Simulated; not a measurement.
# CH5O3Sc: a spread of methods and bases, part 2 of 2

Gaussian basis; the settings change from run to run. Earlier steps stand in the parts before.

## Step 7: revPBE/x2c-TZVPPall

This run has charge +1, multiplicity 2, D3(BJ) dispersion, relativity set to scalar.

Input file in.yaml:

```yaml
crystal:
  periodic: [false, false, false]
  atoms:
    - {symbol: C, position_ang: [-0.244766, -1.753348, -1.135573]}
    - {symbol: O, position_ang: [-0.111335, -0.610032, -0.368827]}
    - {symbol: Sc, position_ang: [0.129819, 0.952724, 0.620838]}
    - {symbol: O, position_ang: [-1.044867, 1.348204, 2.024742]}
    - {symbol: O, position_ang: [1.545244, 2.100991, 0.191058]}
    - {symbol: H, position_ang: [-0.109641, -2.655532, -0.525529]}
    - {symbol: H, position_ang: [0.496816, -1.781573, -1.944318]}
    - {symbol: H, position_ang: [-1.241347, -1.808936, -1.591789]}
    - {symbol: H, position_ang: [-1.671538, 1.497079, 2.725030]}
    - {symbol: H, position_ang: [2.251614, 2.710424, 0.004377]}
basis:
  gaussian: {orbitals: x2c-TZVPPall}
total_charge: 1
magnetization: {spin_polarized: true, initial_magnetization: 1}
hamiltonian: {xc: {name: revPBE}, dispersion: d3bj, pseudopotentials: {relativity: scalar}}
output: {forces: true}
```

Run with:

```console
$ dft run in.yaml --threads 4 --pin off --events-out ev --progress --plain --max-ram 10444MiB
```

Standard output:

```text
Functional definition: revPBE
  name "revPBE"
  cite "Zhang & Yang, Phys. Rev. Lett. 80, 890 (1998) doi:10.1103/PhysRevLett.80.890"
  cite "Perdew, Burke & Ernzerhof, Phys. Rev. Lett. 77, 3865 (1996) doi:10.1103/PhysRevLett.77.3865"
  parameter kappa = 1.245
  parameter beta = 0.06672455060314922
  exchange = pbe_x(kappa = kappa, mu = beta*pi^2/3)
  correlation = pbe_c(beta = beta)
1369 factors; their error is unknown
mean field evaluation 1: about -28020.9278 eV, gradient 1.0e2 eV
mean field evaluation 2: about -27568.6956 eV, gradient 3.3e2 eV
mean field evaluation 4: about -28040.8333 eV, gradient 6.0e1 eV
mean field evaluation 8: about -28055.8108 eV, gradient 7.2e0 eV
mean field evaluation 16: about -28056.0040 eV, gradient 2.9e-1 eV
mean field evaluation 32: about -28056.0042 eV, gradient 1.2e-4 eV
mean field evaluation 64: about -28055.4679 eV, gradient 1.6e-1 eV
mean field -28056.00422873 eV, -1031.0391383630 hartree, gradient 7.5e-6 eV, S^2 0.755194; 10 other end points of the search recorded, 0 dependent functions left out
the calculation of the forces begins
reference -28056.00430343 eV, -1031.0391411084 hartree; 28, 27 occupied and 230, 231 virtual orbitals, 1369 factors
Total energy: -28056.36069555 eV, -1031.0522382772 hartree
Relativity: scalar
Atom 0 at    -0.244766    -1.753348    -1.135573 Å, force    -0.757490    -0.485801     0.628805 eV/Å
Atom 1 at    -0.111335    -0.610032    -0.368827 Å, force    -0.036263    -1.258941    -1.003172 eV/Å
Atom 2 at     0.129819     0.952724     0.620838 Å, force     0.204457     1.351463     0.862494 eV/Å
Atom 3 at    -1.044867     1.348204     2.024742 Å, force     0.294958    -0.287631    -0.499253 eV/Å
Atom 4 at     1.545244     2.100991     0.191058 Å, force    -0.407195    -0.513121    -0.019046 eV/Å
Atom 5 at    -0.109641    -2.655532    -0.525529 Å, force     0.349979    -0.100129     0.151154 eV/Å
Atom 6 at     0.496816    -1.781573    -1.944318 Å, force     0.379574     0.149366    -0.358016 eV/Å
Atom 7 at    -1.241347    -1.808936    -1.591789 Å, force    -0.139160     0.272517    -0.336562 eV/Å
Atom 8 at    -1.671538     1.497079     2.725030 Å, force    -0.576101     0.234384     0.719888 eV/Å
Atom 9 at     2.251614     2.710424     0.004377 Å, force     0.687240     0.637893    -0.146293 eV/Å
Dipole moment:    -0.022592    -0.237422    -0.171400 e Å
```

It took 17 s on 4 threads of Arm Neoverse V1, shared host; peak memory 0.83 GiB.

Largest force 1.616 eV/Å, ⟨S²⟩ 0.755.

## Step 8: r2SCANh/cc-pVTZ-DK

Options: multiplicity 3, the search for lower states set to off.

in.yaml: that of step 7 with these lines changed.

```diff
@@ -14,6 +14,6 @@
 basis:
-  gaussian: {orbitals: x2c-TZVPPall}
-total_charge: 1
-magnetization: {spin_polarized: true, initial_magnetization: 1}
-hamiltonian: {xc: {name: revPBE}, dispersion: d3bj, pseudopotentials: {relativity: scalar}}
+  gaussian: {orbitals: cc-pVTZ-DK}
+magnetization: {spin_polarized: true, initial_magnetization: 2}
+hamiltonian: {xc: {name: r2SCANh}}
+scf: {lower_state_search: off}
 output: {forces: true}
```

Launched as before.

Standard output:

```text
Functional definition: r2SCANh
  name "r2SCANh"
  cite "Bursch, Neugebauer, Ehlert & Grimme, J. Chem. Phys. 156, 134105 (2022) doi:10.1063/5.0086040"
  cite "Furness, Kaplan, Ning, Perdew & Sun, J. Phys. Chem. Lett. 11, 8208 (2020) doi:10.1021/acs.jpclett.0c02405"
  cite "Furness, Kaplan, Ning, Perdew & Sun, J. Phys. Chem. Lett. 11, 9248 (2020) doi:10.1021/acs.jpclett.0c03077"
  parent r2scan
  parameter a = 0.1
  parameter k0 = 0.174
  parameter k1 = 0.065
  parameter a1 = 4.9479
  exchange = (1 - a)*r2scan_x(k0 = k0, k1 = k1, a1 = a1) + a*exact_x
  correlation = r2scan_c
these checks for a lower state are left out or cut short: stability, starts, cluster_reference, orbital_swaps, neighbouring_geometries, increment
1435 factors; their error is unknown
mean field evaluation 1: about -28044.1407 eV, gradient 6.6e1 eV
mean field evaluation 2: about -27900.5659 eV, gradient 1.6e2 eV
mean field evaluation 4: about -28053.2079 eV, gradient 4.0e1 eV
mean field evaluation 8: about -28059.8305 eV, gradient 8.4e-1 eV
mean field evaluation 16: about -28059.8377 eV, gradient 7.1e-3 eV
mean field evaluation 32: about -28059.8377 eV, gradient 3.7e-5 eV
mean field -28059.83765311 eV, -1031.1800141109 hartree, gradient 6.6e-6 eV, S^2 2.011462; 0 other end points of the search recorded, 0 dependent functions left out
the calculation of the forces begins
reference -28059.83769798 eV, -1031.1800157596 hartree; 29, 27 occupied and 229, 231 virtual orbitals, 1435 factors
Total energy: -28059.83769798 eV, -1031.1800157596 hartree
Relativity: scalar
Atom 0 at    -0.244766    -1.753348    -1.135573 Å, force    -0.563194    -0.088848     0.686849 eV/Å
Atom 1 at    -0.111335    -0.610032    -0.368827 Å, force    -0.225930    -2.736001    -1.975883 eV/Å
Atom 2 at     0.129819     0.952724     0.620838 Å, force     0.205799     1.370224     0.872330 eV/Å
Atom 3 at    -1.044867     1.348204     2.024742 Å, force    -0.889776     0.048366     0.868395 eV/Å
Atom 4 at     1.545244     2.100991     0.191058 Å, force     0.973807     0.638111    -0.413611 eV/Å
Atom 5 at    -0.109641    -2.655532    -0.525529 Å, force     0.233489     0.135946    -0.026830 eV/Å
Atom 6 at     0.496816    -1.781573    -1.944318 Å, force     0.087618     0.206990     0.014498 eV/Å
Atom 7 at    -1.241347    -1.808936    -1.591789 Å, force     0.136097     0.230647    -0.137866 eV/Å
Atom 8 at    -1.671538     1.497079     2.725030 Å, force    -0.033234     0.096768     0.106333 eV/Å
Atom 9 at     2.251614     2.710424     0.004377 Å, force     0.075325     0.097798     0.005786 eV/Å
Dipole moment:    -0.050164    -0.417842    -0.284619 e Å
Checks for a lower state left out: stability, starts, cluster_reference, orbital_swaps, neighbouring_geometries, increment
```

Run time: 12 s. Hardware: 4 threads of Arm Neoverse V1, shared host; peak memory 0.85 GiB.

Largest force 3.382 eV/Å, dipole 2.44 D, ⟨S²⟩ 2.011.

## Step 9: rPW86-PBE/6-31G*

Options: charge +1, multiplicity 2, restricted open-shell orbitals.

in.yaml: that of step 8 with these lines changed.

```diff
@@ -14,6 +14,6 @@
 basis:
-  gaussian: {orbitals: cc-pVTZ-DK}
-magnetization: {spin_polarized: true, initial_magnetization: 2}
-hamiltonian: {xc: {name: r2SCANh}}
-scf: {lower_state_search: off}
+  gaussian: {orbitals: "6-31G*"}
+total_charge: 1
+magnetization: {spin_polarized: false, initial_magnetization: 1}
+hamiltonian: {xc: {name: rPW86-PBE}}
 output: {forces: true}
```

Launched as before.

Standard output:

```text
Functional definition: rPW86-PBE
  name "rPW86-PBE"
  cite "Murray, Lee & Langreth, J. Chem. Theory Comput. 5, 2754 (2009) doi:10.1021/ct900365q"
  cite "Perdew, Burke & Ernzerhof, Phys. Rev. Lett. 77, 3865 (1996) doi:10.1103/PhysRevLett.77.3865"
  parent pbe
  exchange = rpw86_x
  correlation = pbe_c
1223 factors; their error is unknown
mean field evaluation 1: about -27946.3431 eV, gradient 1.4e2 eV
mean field evaluation 2: about -27449.0342 eV, gradient 4.5e2 eV
mean field evaluation 4: about -27955.3325 eV, gradient 1.1e2 eV
mean field evaluation 8: about -27980.9195 eV, gradient 1.3e1 eV
mean field evaluation 16: about -27981.0435 eV, gradient 7.3e0 eV
mean field evaluation 32: about -27815.6269 eV, gradient 1.5e2 eV
mean field evaluation 64: about -27980.9512 eV, gradient 9.1e-1 eV
mean field evaluation 96: about -27892.5271 eV, gradient 1.3e2 eV
mean field -27981.39244850 eV, -1028.2972060134 hartree, gradient 1.0e-5 eV, S^2 0.750000; 10 other end points of the search recorded, 0 dependent functions left out
the calculation of the forces begins
reference -27981.39261148 eV, -1028.2972120028 hartree; 28, 27 occupied and 78, 79 virtual orbitals, 1223 factors
Total energy: -27981.39261148 eV, -1028.2972120028 hartree
Atom 0 at    -0.244766    -1.753348    -1.135573 Å, force    -0.730543    -0.706631     0.409181 eV/Å
Atom 1 at    -0.111335    -0.610032    -0.368827 Å, force     0.021313    -0.832706    -0.724809 eV/Å
Atom 2 at     0.129819     0.952724     0.620838 Å, force     0.191848     1.270153     0.811548 eV/Å
Atom 3 at    -1.044867     1.348204     2.024742 Å, force     0.653005    -0.365731    -0.894187 eV/Å
Atom 4 at     1.545244     2.100991     0.191058 Å, force    -0.815573    -0.839423     0.108887 eV/Å
Atom 5 at    -0.109641    -2.655532    -0.525529 Å, force     0.326097    -0.120599     0.178900 eV/Å
Atom 6 at     0.496816    -1.781573    -1.944318 Å, force     0.385650     0.167445    -0.343611 eV/Å
Atom 7 at    -1.241347    -1.808936    -1.591789 Å, force    -0.175019     0.262685    -0.316464 eV/Å
Atom 8 at    -1.671538     1.497079     2.725030 Å, force    -0.821435     0.291250     0.992981 eV/Å
Atom 9 at     2.251614     2.710424     0.004377 Å, force     0.964657     0.873557    -0.222425 eV/Å
Dipole moment:    -0.010758    -0.158453    -0.121565 e Å
```

It took 16 s on 4 threads of Arm Neoverse V1, shared host.

Largest force 1.519 eV/Å.

## Step 10: PBE/ANO-RCC-VTZP

Set apart from the defaults: charge +1, multiplicity 2, atoms shaken by 0.08 Å, the search for lower states set to light.

Input file in.yaml:

```yaml
crystal:
  periodic: [false, false, false]
  atoms:
    - {symbol: C, position_ang: [-0.367625, -1.889548, -1.229576]}
    - {symbol: O, position_ang: [-0.010059, -0.724526, -0.341688]}
    - {symbol: Sc, position_ang: [0.219988, 0.837619, 0.611364]}
    - {symbol: O, position_ang: [-0.953687, 1.274922, 1.982238]}
    - {symbol: O, position_ang: [1.579621, 2.015140, 0.187005]}
    - {symbol: H, position_ang: [-0.068912, -2.639486, -0.611536]}
    - {symbol: H, position_ang: [0.469734, -1.752408, -1.987192]}
    - {symbol: H, position_ang: [-1.210157, -1.777668, -1.548052]}
    - {symbol: H, position_ang: [-1.642232, 1.513518, 2.722834]}
    - {symbol: H, position_ang: [2.232060, 2.742474, 0.038424]}
basis:
  gaussian: {orbitals: ANO-RCC-VTZP}
total_charge: 1
magnetization: {spin_polarized: true, initial_magnetization: 1}
hamiltonian: {xc: {name: PBE}}
scf: {lower_state_search: light}
```

Same command.

Standard output:

```text
Functional definition: PBE
  name "PBE"
  cite "Perdew, Burke & Ernzerhof, Phys. Rev. Lett. 77, 3865 (1996) doi:10.1103/PhysRevLett.77.3865"
  parent pbe
  parameter kappa = 0.804
  parameter beta = 0.06672455060314922
  exchange = pbe_x(kappa = kappa, mu = beta*pi^2/3)
  correlation = pbe_c(beta = beta)
1670 factors; their error is unknown
mean field evaluation 1: about -28011.7302 eV, gradient 1.0e2 eV
mean field evaluation 2: about -27588.6355 eV, gradient 3.2e2 eV
mean field evaluation 4: about -28030.2627 eV, gradient 6.2e1 eV
mean field evaluation 8: about -28045.1712 eV, gradient 1.2e1 eV
mean field evaluation 16: about -28046.1181 eV, gradient 8.2e-2 eV
mean field evaluation 32: about -28046.1181 eV, gradient 2.0e-5 eV
mean field evaluation 64: about -28045.6842 eV, gradient 5.0e0 eV
mean field -28046.11814610 eV, -1030.6758315274 hartree, gradient 2.0e-5 eV, S^2 0.755303; 8 other end points of the search recorded, 0 dependent functions left out
reference -28046.11822593 eV, -1030.6758344612 hartree; 28, 27 occupied and 221, 222 virtual orbitals, 1670 factors
Total energy: -28046.11822593 eV, -1030.6758344612 hartree
Relativity: scalar
```

Wall time 21 s (4 threads of Arm Neoverse V1, shared host); peak memory 0.8 GiB.

⟨S²⟩ 0.755.

## Step 11: The runs in one table

| level | charge | multiplicity | geometry | functions | energy (eV) | time |
| --- | --- | --- | --- | --- | --- | --- |
| SPW92/STO-3G | 0 | 1 | relaxed | 43 | -27548.215 | 0.35 s |
| MP2/def2-TZVPP | 0 | 1 | relaxed | 258 | -27936.495 | 3.4 s |
| LC-wPBE/6-31G | 1 | 2 | shaken | 75 | -27934.757 | 9 s |
| SVWN5/cc-pVTZ | 0 | 1 | relaxed | 258 | -27861.521 | 1.4 s |
| RPBE/x2c-TZVPPall | 0 | 1 | relaxed | 258 | -28068.154 | 10 s |
| revPBE/x2c-TZVPPall | 1 | 2 | relaxed | 258 | -28056.361 | 17 s |
| r2SCANh/cc-pVTZ-DK | 0 | 3 | relaxed | 258 | -28059.838 | 12 s |
| rPW86-PBE/6-31G* | 1 | 2 | relaxed | 106 | -27981.393 | 16 s |
| PBE/ANO-RCC-VTZP | 1 | 2 | shaken | 249 | -28046.118 | 21 s |

## Step 12: What came out

This closing draws on all 2 parts.

```
                                         quantity                   value
                                             runs                       9
                                         quickest    SPW92/STO-3G, 0.35 s
                                          slowest  PBE/ANO-RCC-VTZP, 21 s
spread of total energies, same state and geometry                519.9 eV
```

In words: Run time spans a factor of 59, from SPW92/STO-3G to PBE/ANO-RCC-VTZP. The jobs differ in tasks and options as well as level. Total energies at one charge and spin differ by 520 eV between levels, so only differences within one level mean anything. Some of these runs are scalar-relativistic and others not, which shifts the totals of all-electron atoms past neon by eV; core potentials, where a basis has them, take the core out of the total altogether. At the PBE0-D4/def2-TZVP geometry and in the same state, runs without warnings or point charges leave forces up to 4.23 eV/Å (SPW92/STO-3G).
